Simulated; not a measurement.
# BeAs+ (triplet): PBE, revPBE, r2SCAN over a scan of the distance As1–Be2, cc-pVDZ, part 2 of 3

Gaussian basis; cc-pVDZ, all electrons in the functionals. The steps go on from the part before.

## (15) revPBE, 2.126 Å

in.yaml

```yaml
crystal:
  periodic: [false, false, false]
  atoms:
    - {symbol: As, position_ang: [0.000000, 0.000000, 0.000000]}
    - {symbol: Be, position_ang: [0.000000, 0.000000, 2.125500]}
basis:
  gaussian: {orbitals: cc-pVDZ}
total_charge: 1
magnetization: {spin_polarized: true, initial_magnetization: 2}
hamiltonian: {xc: {name: revPBE}}
```

Run with:

```
$ dft run in.yaml --threads 1 --pin off --events-out ev --progress --plain --max-ram 2393MiB
```

The program printed, cut to the lines that bear on the results:

```text
Functional definition: revPBE
  name "revPBE"
  cite "Zhang & Yang, Phys. Rev. Lett. 80, 890 (1998) doi:10.1103/PhysRevLett.80.890"
  cite "Perdew, Burke & Ernzerhof, Phys. Rev. Lett. 77, 3865 (1996) doi:10.1103/PhysRevLett.77.3865"
[...]
459 factors; integrals over basis functions are off by at most 8.2e-4 eV
[...]
mean field -61226.63354197 eV, -2250.0372817648 hartree, gradient 9.4e-6 eV, S^2 2.008623; 5 other end points of the search recorded, 0 dependent functions left out
reference -61226.63358022 eV, -2250.0372831702 hartree; 19, 17 occupied and 22, 24 virtual orbitals, 459 factors
Total energy: -61226.63358022 eV, -2250.0372831702 hartree
```

Wall time 2.1 s (1 thread of Arm Neoverse V2, shared host).

From the report: ⟨S²⟩ of the determinant 2.009 (pure triplet: 2.00).

## (16) revPBE, 2.331 Å

Changes to in.yaml since step 15:

```diff
@@ -4,3 +4,3 @@
     - {symbol: As, position_ang: [0.000000, 0.000000, 0.000000]}
-    - {symbol: Be, position_ang: [0.000000, 0.000000, 2.125500]}
+    - {symbol: Be, position_ang: [0.000000, 0.000000, 2.331000]}
 basis:
```

Same command.

The program printed, cut to the lines that bear on the results:

```text
Functional definition: revPBE
  name "revPBE"
  cite "Zhang & Yang, Phys. Rev. Lett. 80, 890 (1998) doi:10.1103/PhysRevLett.80.890"
  cite "Perdew, Burke & Ernzerhof, Phys. Rev. Lett. 77, 3865 (1996) doi:10.1103/PhysRevLett.77.3865"
[...]
459 factors; integrals over basis functions are off by at most 8.0e-4 eV
[...]
mean field -61226.53182452 eV, -2250.0335437174 hartree, gradient 2.6e-5 eV, S^2 2.034681; 5 other end points of the search recorded, 0 dependent functions left out
reference -61226.53186274 eV, -2250.0335451219 hartree; 19, 17 occupied and 22, 24 virtual orbitals, 459 factors
Total energy: -61226.53186274 eV, -2250.0335451219 hartree
```

Wall time 2.4 s (1 thread of Arm Neoverse V2, shared host).

From the report: ⟨S²⟩ of the determinant 2.035 (pure triplet: 2.00).

From 2.126 Å: +2.3 kcal/mol.

## (17) revPBE, 2.654 Å

Changes to in.yaml since step 16:

```diff
@@ -4,3 +4,3 @@
     - {symbol: As, position_ang: [0.000000, 0.000000, 0.000000]}
-    - {symbol: Be, position_ang: [0.000000, 0.000000, 2.331000]}
+    - {symbol: Be, position_ang: [0.000000, 0.000000, 2.654000]}
 basis:
```

The command is unchanged.

The program printed, cut to the lines that bear on the results:

```text
Functional definition: revPBE
  name "revPBE"
  cite "Zhang & Yang, Phys. Rev. Lett. 80, 890 (1998) doi:10.1103/PhysRevLett.80.890"
  cite "Perdew, Burke & Ernzerhof, Phys. Rev. Lett. 77, 3865 (1996) doi:10.1103/PhysRevLett.77.3865"
[...]
459 factors; integrals over basis functions are off by at most 1.2e-3 eV
[...]
mean field -61226.10258396 eV, -2250.0177694176 hartree, gradient 1.5e-5 eV, S^2 2.121739; 5 other end points of the search recorded, 0 dependent functions left out
reference -61226.10262308 eV, -2250.0177708554 hartree; 19, 17 occupied and 22, 24 virtual orbitals, 459 factors
Total energy: -61226.10262308 eV, -2250.0177708554 hartree
```

It took 2.6 s on 1 thread of Arm Neoverse V2, shared host.

From the report: ⟨S²⟩ of the determinant 2.122 (pure triplet: 2.00).

From 2.126 Å: +12.2 kcal/mol.

## (18) revPBE, 2.972 Å

Changes to in.yaml since step 17:

```diff
@@ -4,3 +4,3 @@
     - {symbol: As, position_ang: [0.000000, 0.000000, 0.000000]}
-    - {symbol: Be, position_ang: [0.000000, 0.000000, 2.654000]}
+    - {symbol: Be, position_ang: [0.000000, 0.000000, 2.972000]}
 basis:
```

The command is unchanged.

The program printed, cut to the lines that bear on the results:

```text
Functional definition: revPBE
  name "revPBE"
  cite "Zhang & Yang, Phys. Rev. Lett. 80, 890 (1998) doi:10.1103/PhysRevLett.80.890"
  cite "Perdew, Burke & Ernzerhof, Phys. Rev. Lett. 77, 3865 (1996) doi:10.1103/PhysRevLett.77.3865"
[...]
459 factors; integrals over basis functions are off by at most 9.3e-4 eV
[...]
mean field -61225.67064835 eV, -2250.0018960767 hartree, gradient 1.0e-5 eV, S^2 2.231881; 5 other end points of the search recorded, 0 dependent functions left out
reference -61225.67068893 eV, -2250.0018975680 hartree; 19, 17 occupied and 22, 24 virtual orbitals, 459 factors
Total energy: -61225.67068893 eV, -2250.0018975680 hartree
```

It took 2.5 s on 1 thread of Arm Neoverse V2, shared host.

From the report: ⟨S²⟩ of the determinant 2.232 (pure triplet: 2.00).

From 2.126 Å: +22.2 kcal/mol.

## (19) revPBE, 3.468 Å

Changes to in.yaml since step 18:

```diff
@@ -4,3 +4,3 @@
     - {symbol: As, position_ang: [0.000000, 0.000000, 0.000000]}
-    - {symbol: Be, position_ang: [0.000000, 0.000000, 2.972000]}
+    - {symbol: Be, position_ang: [0.000000, 0.000000, 3.468000]}
 basis:
```

Launched as before.

The program printed, cut to the lines that bear on the results:

```text
Functional definition: revPBE
  name "revPBE"
  cite "Zhang & Yang, Phys. Rev. Lett. 80, 890 (1998) doi:10.1103/PhysRevLett.80.890"
  cite "Perdew, Burke & Ernzerhof, Phys. Rev. Lett. 77, 3865 (1996) doi:10.1103/PhysRevLett.77.3865"
[...]
459 factors; integrals over basis functions are off by at most 7.4e-4 eV
[...]
mean field -61225.18580243 eV, -2249.9840783180 hartree, gradient 1.7e-5 eV, S^2 2.394571; 3 other end points of the search recorded, 0 dependent functions left out
reference -61225.18584515 eV, -2249.9840798876 hartree; 19, 17 occupied and 22, 24 virtual orbitals, 459 factors
Total energy: -61225.18584515 eV, -2249.9840798876 hartree
```

Wall time 1.7 s (1 thread of Arm Neoverse V2, shared host).

From the report: ⟨S²⟩ of the determinant 2.395 (pure triplet: 2.00).

From 2.126 Å: +33.4 kcal/mol.

## (20) revPBE, 3.844 Å

Changes to in.yaml since step 19:

```diff
@@ -4,3 +4,3 @@
     - {symbol: As, position_ang: [0.000000, 0.000000, 0.000000]}
-    - {symbol: Be, position_ang: [0.000000, 0.000000, 3.468000]}
+    - {symbol: Be, position_ang: [0.000000, 0.000000, 3.844000]}
 basis:
```

Same command.

The program printed, cut to the lines that bear on the results:

```text
Functional definition: revPBE
  name "revPBE"
  cite "Zhang & Yang, Phys. Rev. Lett. 80, 890 (1998) doi:10.1103/PhysRevLett.80.890"
  cite "Perdew, Burke & Ernzerhof, Phys. Rev. Lett. 77, 3865 (1996) doi:10.1103/PhysRevLett.77.3865"
[...]
459 factors; integrals over basis functions are off by at most 3.1e-4 eV
[...]
mean field -61224.97170534 eV, -2249.9762103948 hartree, gradient 7.6e-6 eV, S^2 2.470361; 11 other end points of the search recorded, 0 dependent functions left out
reference -61224.97174884 eV, -2249.9762119936 hartree; 19, 17 occupied and 22, 24 virtual orbitals, 459 factors
Total energy: -61224.97174884 eV, -2249.9762119936 hartree
```

Run time: 4.2 s. Hardware: 1 thread of Arm Neoverse V2, shared host.

From the report: ⟨S²⟩ of the determinant 2.470 (pure triplet: 2.00).

From 2.126 Å: +38.3 kcal/mol.

## (21) revPBE, 4.563 Å

Changes to in.yaml since step 20:

```diff
@@ -4,3 +4,3 @@
     - {symbol: As, position_ang: [0.000000, 0.000000, 0.000000]}
-    - {symbol: Be, position_ang: [0.000000, 0.000000, 3.844000]}
+    - {symbol: Be, position_ang: [0.000000, 0.000000, 4.563000]}
 basis:
```

Launched as before.

The program printed, cut to the lines that bear on the results:

```text
Functional definition: revPBE
  name "revPBE"
  cite "Zhang & Yang, Phys. Rev. Lett. 80, 890 (1998) doi:10.1103/PhysRevLett.80.890"
  cite "Perdew, Burke & Ernzerhof, Phys. Rev. Lett. 77, 3865 (1996) doi:10.1103/PhysRevLett.77.3865"
[...]
459 factors; integrals over basis functions are off by at most 2.1e-4 eV
[...]
mean field -61224.79866614 eV, -2249.9698513217 hartree, gradient 6.6e-6 eV, S^2 2.532724; 7 other end points of the search recorded, 0 dependent functions left out
reference -61224.79871146 eV, -2249.9698529870 hartree; 19, 17 occupied and 22, 24 virtual orbitals, 459 factors
Total energy: -61224.79871146 eV, -2249.9698529870 hartree
```

Wall time 4.5 s (1 thread of Arm Neoverse V2, shared host).

From the report: ⟨S²⟩ of the determinant 2.533 (pure triplet: 2.00). The determinant is far from a pure spin state, so its energy mixes those of several spin states (harmless only where they are near-degenerate, as at dissociation).

From 2.126 Å: +42.3 kcal/mol.

## (22) revPBE, 5.804 Å

Changes to in.yaml since step 21:

```diff
@@ -4,3 +4,3 @@
     - {symbol: As, position_ang: [0.000000, 0.000000, 0.000000]}
-    - {symbol: Be, position_ang: [0.000000, 0.000000, 4.563000]}
+    - {symbol: Be, position_ang: [0.000000, 0.000000, 5.804000]}
 basis:
```

Same command.

The program printed, cut to the lines that bear on the results:

```text
Functional definition: revPBE
  name "revPBE"
  cite "Zhang & Yang, Phys. Rev. Lett. 80, 890 (1998) doi:10.1103/PhysRevLett.80.890"
  cite "Perdew, Burke & Ernzerhof, Phys. Rev. Lett. 77, 3865 (1996) doi:10.1103/PhysRevLett.77.3865"
[...]
459 factors; integrals over basis functions are off by at most 3.0e-4 eV
[...]
mean field -61224.80372475 eV, -2249.9700372222 hartree, gradient 3.1e-6 eV, S^2 2.565454; 15 other end points of the search recorded, 0 dependent functions left out
reference -61224.80377221 eV, -2249.9700389664 hartree; 19, 17 occupied and 22, 24 virtual orbitals, 459 factors
Total energy: -61224.80377221 eV, -2249.9700389664 hartree
```

Wall time 11 s (1 thread of Arm Neoverse V2, shared host).

From the report: ⟨S²⟩ of the determinant 2.565 (pure triplet: 2.00). The determinant is far from a pure spin state, so its energy mixes those of several spin states (harmless only where they are near-degenerate, as at dissociation).

From 2.126 Å: +42.2 kcal/mol.

## (23) revPBE, 7.401 Å

Changes to in.yaml since step 22:

```diff
@@ -4,3 +4,3 @@
     - {symbol: As, position_ang: [0.000000, 0.000000, 0.000000]}
-    - {symbol: Be, position_ang: [0.000000, 0.000000, 5.804000]}
+    - {symbol: Be, position_ang: [0.000000, 0.000000, 7.401000]}
 basis:
```

Same command.

The program printed, cut to the lines that bear on the results:

```text
Functional definition: revPBE
  name "revPBE"
  cite "Zhang & Yang, Phys. Rev. Lett. 80, 890 (1998) doi:10.1103/PhysRevLett.80.890"
  cite "Perdew, Burke & Ernzerhof, Phys. Rev. Lett. 77, 3865 (1996) doi:10.1103/PhysRevLett.77.3865"
[...]
459 factors; integrals over basis functions are off by at most 1.7e-4 eV
[...]
mean field -61224.90929102 eV, -2249.9739167109 hartree, gradient 1.5e-6 eV, S^2 2.568313; 14 other end points of the search recorded, 0 dependent functions left out
reference -61224.90934407 eV, -2249.9739186603 hartree; 19, 17 occupied and 22, 24 virtual orbitals, 459 factors
Total energy: -61224.90934407 eV, -2249.9739186603 hartree
```

It took 7.5 s on 1 thread of Arm Neoverse V2, shared host.

From the report: ⟨S²⟩ of the determinant 2.568 (pure triplet: 2.00). The determinant is far from a pure spin state, so its energy mixes those of several spin states (harmless only where they are near-degenerate, as at dissociation).

From 2.126 Å: +39.8 kcal/mol.

## (24) r2SCAN, 1.722 Å

in.yaml

```yaml
crystal:
  periodic: [false, false, false]
  atoms:
    - {symbol: As, position_ang: [0.000000, 0.000000, 0.000000]}
    - {symbol: Be, position_ang: [0.000000, 0.000000, 1.722000]}
basis:
  gaussian: {orbitals: cc-pVDZ}
total_charge: 1
magnetization: {spin_polarized: true, initial_magnetization: 2}
hamiltonian: {xc: {name: r2SCAN}}
```

Same command.

The program printed, cut to the lines that bear on the results:

```text
Functional definition: r2SCAN
  name "r2SCAN"
  cite "Furness, Kaplan, Ning, Perdew & Sun, J. Phys. Chem. Lett. 11, 8208 (2020) doi:10.1021/acs.jpclett.0c02405"
  cite "Furness, Kaplan, Ning, Perdew & Sun, J. Phys. Chem. Lett. 11, 9248 (2020) doi:10.1021/acs.jpclett.0c03077"
  parent r2scan
[...]
459 factors; integrals over basis functions are off by at most 1.1e-3 eV
[...]
mean field -61229.33275506 eV, -2250.1364760162 hartree, gradient 2.3e-5 eV, S^2 2.011720; 2 other end points of the search recorded, 0 dependent functions left out
reference -61229.33276767 eV, -2250.1364764797 hartree; 19, 17 occupied and 22, 24 virtual orbitals, 459 factors
Total energy: -61229.33276767 eV, -2250.1364764797 hartree
```

Run time: 2.4 s. Hardware: 1 thread of Arm Neoverse V2, shared host.

From the report: ⟨S²⟩ of the determinant 2.012 (pure triplet: 2.00).

## (25) r2SCAN, 1.867 Å

Changes to in.yaml since step 24:

```diff
@@ -4,3 +4,3 @@
     - {symbol: As, position_ang: [0.000000, 0.000000, 0.000000]}
-    - {symbol: Be, position_ang: [0.000000, 0.000000, 1.722000]}
+    - {symbol: Be, position_ang: [0.000000, 0.000000, 1.867000]}
 basis:
```

Launched as before.

The program printed, cut to the lines that bear on the results:

```text
Functional definition: r2SCAN
  name "r2SCAN"
  cite "Furness, Kaplan, Ning, Perdew & Sun, J. Phys. Chem. Lett. 11, 8208 (2020) doi:10.1021/acs.jpclett.0c02405"
  cite "Furness, Kaplan, Ning, Perdew & Sun, J. Phys. Chem. Lett. 11, 9248 (2020) doi:10.1021/acs.jpclett.0c03077"
  parent r2scan
[...]
459 factors; integrals over basis functions are off by at most 1.1e-3 eV
[...]
mean field -61230.32661257 eV, -2250.1729996059 hartree, gradient 4.8e-5 eV, S^2 2.007562; 2 other end points of the search recorded, 0 dependent functions left out
reference -61230.32662536 eV, -2250.1730000759 hartree; 19, 17 occupied and 22, 24 virtual orbitals, 459 factors
Total energy: -61230.32662536 eV, -2250.1730000759 hartree
```

Wall time 2.3 s (1 thread of Arm Neoverse V2, shared host).

From the report: ⟨S²⟩ of the determinant 2.008 (pure triplet: 2.00).

## (26) r2SCAN, 2.126 Å

Changes to in.yaml since step 25:

```diff
@@ -4,3 +4,3 @@
     - {symbol: As, position_ang: [0.000000, 0.000000, 0.000000]}
-    - {symbol: Be, position_ang: [0.000000, 0.000000, 1.867000]}
+    - {symbol: Be, position_ang: [0.000000, 0.000000, 2.125500]}
 basis:
```

The command is unchanged.

The program printed, cut to the lines that bear on the results:

```text
Functional definition: r2SCAN
  name "r2SCAN"
  cite "Furness, Kaplan, Ning, Perdew & Sun, J. Phys. Chem. Lett. 11, 8208 (2020) doi:10.1021/acs.jpclett.0c02405"
  cite "Furness, Kaplan, Ning, Perdew & Sun, J. Phys. Chem. Lett. 11, 9248 (2020) doi:10.1021/acs.jpclett.0c03077"
  parent r2scan
[...]
459 factors; integrals over basis functions are off by at most 8.2e-4 eV
[...]
mean field -61230.80262692 eV, -2250.1904928107 hartree, gradient 1.1e-5 eV, S^2 2.009262; 2 other end points of the search recorded, 0 dependent functions left out
reference -61230.80263977 eV, -2250.1904932830 hartree; 19, 17 occupied and 22, 24 virtual orbitals, 459 factors
Total energy: -61230.80263977 eV, -2250.1904932830 hartree
```

Wall time 2.6 s (1 thread of Arm Neoverse V2, shared host).

From the report: ⟨S²⟩ of the determinant 2.009 (pure triplet: 2.00).

## (27) r2SCAN, 2.331 Å

Changes to in.yaml since step 26:

```diff
@@ -4,3 +4,3 @@
     - {symbol: As, position_ang: [0.000000, 0.000000, 0.000000]}
-    - {symbol: Be, position_ang: [0.000000, 0.000000, 2.125500]}
+    - {symbol: Be, position_ang: [0.000000, 0.000000, 2.331000]}
 basis:
```

Launched as before.

The program printed, cut to the lines that bear on the results:

```text
Functional definition: r2SCAN
  name "r2SCAN"
  cite "Furness, Kaplan, Ning, Perdew & Sun, J. Phys. Chem. Lett. 11, 8208 (2020) doi:10.1021/acs.jpclett.0c02405"
  cite "Furness, Kaplan, Ning, Perdew & Sun, J. Phys. Chem. Lett. 11, 9248 (2020) doi:10.1021/acs.jpclett.0c03077"
  parent r2scan
[...]
459 factors; integrals over basis functions are off by at most 8.0e-4 eV
[...]
mean field -61230.65303013 eV, -2250.1849952301 hartree, gradient 1.2e-5 eV, S^2 2.061289; 2 other end points of the search recorded, 0 dependent functions left out
reference -61230.65304315 eV, -2250.1849957086 hartree; 19, 17 occupied and 22, 24 virtual orbitals, 459 factors
Total energy: -61230.65304315 eV, -2250.1849957086 hartree
```

It took 3.2 s on 1 thread of Arm Neoverse V2, shared host.

From the report: ⟨S²⟩ of the determinant 2.061 (pure triplet: 2.00).

From 2.126 Å: +3.4 kcal/mol.

(Continued in part 3 of 3.)
